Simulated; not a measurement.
# ZrGeSe: element swaps in one structure

What happens to the structure of ZrGeSe under Se → As, Zr → Nb? Each swap replaces an element on all its sites; cell and atoms are relaxed again.

Method: DFT r2SCAN, scalar-relativistic, plane waves, PAW.

1 further run of the same task is left out (set aside as unsound or not needed). Runs told in other sessions of the task aren't counted.

**1. Starting point**

It takes space group P4/nmm (No. 129, tetragonal). Conventional cell: a = 3.719 Å, b = 3.719 Å, c = 8.375 Å, α = 90.00°, β = 90.00°, γ = 90.00°. Around Zr (site symmetry 4mm) lie 5 Se at 2.80 to 3.03 Å and 4 Ge at 2.87 Å. Around Ge (site symmetry -4m2) lie 4 Ge at 2.63 Å and 4 Zr at 2.87 Å. Se (site symmetry 4mm) is surrounded by 5 Zr at 2.80 to 3.03 Å.

As a file:

```cif
data_structure
_symmetry_space_group_name_H-M 'P4/nmm:1'
_symmetry_Int_Tables_number 129
_cell_length_a 3.7186
_cell_length_b 3.7186
_cell_length_c 8.3750
_cell_angle_alpha 90.000
_cell_angle_beta 90.000
_cell_angle_gamma 90.000
_cell_volume 115.81
loop_
_atom_site_label
_atom_site_type_symbol
_atom_site_symmetry_multiplicity
_atom_site_Wyckoff_symbol
_atom_site_fract_x
_atom_site_fract_y
_atom_site_fract_z
_atom_site_occupancy
Zr1 Zr 2 c 0.00000 0.50000 0.26078 1
Ge1 Ge 2 a 0.00000 0.00000 0.00000 1
Se1 Se 2 c 0.00000 0.50000 0.62285 1
```

It is the result of an earlier relaxation at this level (volume 19.30 Å³/atom; gap on the mesh: none (metal)).

**2. The substitution Se → As, Zr → Nb**

The start of NbGeAs: fractional positions of relaxed ZrGeSe, cell scaled by 0.980, a guess from tabulated radii.

**3. Probe: one point at the start (NbGeAs)**

input.yaml

```yaml
crystal:
  lattice:
    - [3.6455217977, 0.0, 0.0]
    - [0.0, 3.6455217977, 0.0]
    - [0.0, 0.0, 8.2105071332]
  atoms:
    - { symbol: Nb, position: [0.0, 0.5, 0.2607772331] }
    - { symbol: Nb, position: [0.5, 0.0, 0.7392227669] }
    - { symbol: Ge, position: [0.0, 0.0, 0.0] }
    - { symbol: Ge, position: [0.5, 0.5, 0.0] }
    - { symbol: As, position: [0.0, 0.5, 0.6228517987] }
    - { symbol: As, position: [0.5, 0.0, 0.3771482013] }
basis:
  ecutwfc: 500
kpoints:
  mp_grid: { grid: [6, 6, 2] }
hamiltonian:
  xc: r2scan
scf:
  occupations: { method: gaussian, width: 0.1 }
output:
  forces: true
  stress: true
  eigenvalues: true
```

Command:

```bash
dft run input.yaml --threads 1 --pin off --max-ram 2560MiB --backend cpu --events-out ev --progress --plain --runs-dir out
```

Log, shortened:

```text
[...]
SCF converged after 9 iterations
Free energy (F): -27465.019790 eV
[...]
E sigma→0 (E₀):  -27465.014042 eV
Entropy (-TS):   -0.011497 eV (-1.916 meV/atom)
Fermi energy:    14.279631 eV
[...]
--- Forces (eV/Å), atoms counted from 1 ---
  atom   1  Nb    -0.00000000     0.00000000    -0.40568205
  atom   2  Nb     0.00000000     0.00000000     0.40568205
  atom   3  Ge    -0.00000000     0.00000000     0.00000000
  atom   4  Ge     0.00000000     0.00000000     0.00000000
  atom   5  As    -0.00000000     0.00000000    -0.79816097
  atom   6  As     0.00000000     0.00000000     0.79816097
[...]
--- Stress (GPa, compression-positive) ---
       -5.952517      -0.000000      -0.000000
       -0.000000      -5.952517      -0.000000
       -0.000000      -0.000000     -11.247195
  P = ⅓ Tr σ = -7.7174 GPa (-77.174 kbar)
--- Band table (eV; the first three rows and the last of 20) ---
[...]
```

It took 19 s on 1 thread of Arm Neoverse V1, shared host; peak memory 0.61 GiB.

The probe gives pressure -7.7 GPa, largest force 0.80 eV/Å, gap on this mesh none (metal). Stress or forces are large, so a loose relaxation on a coarse mesh comes first.

(Continued in part 2 of 3.)
